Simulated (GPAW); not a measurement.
Runs of GPAW 26.7.0 on TiNbB2. The structure is orthorhombic, space group Amm2 (No. 38). Conventional cell: a = 3.100 Å, b = 3.297 Å, c = 8.664 Å, α = 90.00°, β = 90.00°, γ = 90.00°. Around Nb (site symmetry mm2) lie 7 B at 2.39 to 2.56 Å. Ti (site symmetry mm2) has 7 B at 2.38 to 2.59 Å as nearest neighbours. B (site symmetry mm2) has 2 B at 1.84 Å as nearest neighbours. Around B (site symmetry mm2) lie 2 B at 1.84 Å. The cell comes from a database or a generator and needn't be the stable form of this composition.

| task | level | potentials or basis | k mesh | cutoff (eV) | maxiter | band path | band points | convergence | gap on the mesh (eV) | pressure (GPa) | largest force (eV/Å) |
| --- | --- | --- | --- | --- | --- | --- | --- | --- | --- | --- | --- |
| band structure | r2SCAN | GPAW PAW data sets (gpaw-data 1.2.1), pw | 6 × 6 × 6 | 800 | 150 | GXSRAZGYX1A1TY,ZT | 60 | - | - | -1.6 | (b) |
| band structure | PBEsol | PAW data sets generated in the run's folder for this functional, pw | 6 × 6 × 6 | 800 | 150 | GXSRAZGYX1A1TY,ZT | 60 | - | - | -6.2 | 0.20 |
| single point | LDA | the program's PAW data sets (release 1.2.1) made for this functional, pw | 7 × 7 × 7 | 600 | 120 | - | - | default | none | (a) | 0.24 |
| single point | PBEsol | PAW data sets generated in the run's folder for this functional, pw | 9 × 9 × 9 | 800 | 150 | - | - | - | none | -6.3 | 0.18 |
| band structure | LDA | the program's PAW data sets (release 1.2.1) made for this functional, pw | 6 × 6 × 6 | 800 | 150 | GXSRAZGYX1A1TY,ZT | 60 | - | - | -11.5 | (c) |

Alike in all rows: no spin polarisation; cell as given; smearing fermi-dirac 0.05 eV.

Estimate the missing entries.

(a) -11.7; (b) 0.14; (c) 0.25.

Caveats: the PAW data sets were made with another functional, which shifts forces and pressure a little (some runs); the cutoff is short for stress and forces, so pressures can be off by a GPa or more (some runs).

A k mesh can miss the band edges, and the runs leave out spin-orbit coupling on Nb.

A gap of «none» marks a metal or a gap under the smearing width.

Not every run made on this cell is shown here.

Wall-clock times with 4 atoms in the input: LDA single point, 58 s; LDA band structure, 2.8 min; PBEsol band structure, 2.8 min; PBEsol single point, 3.9 min; r2SCAN band structure, 8.5 min. They ran on one thread of Arm Neoverse V1 or Arm Neoverse V2. The times give a sense of scale, and aren't a controlled comparison. The hosts were shared, so the times are rough.
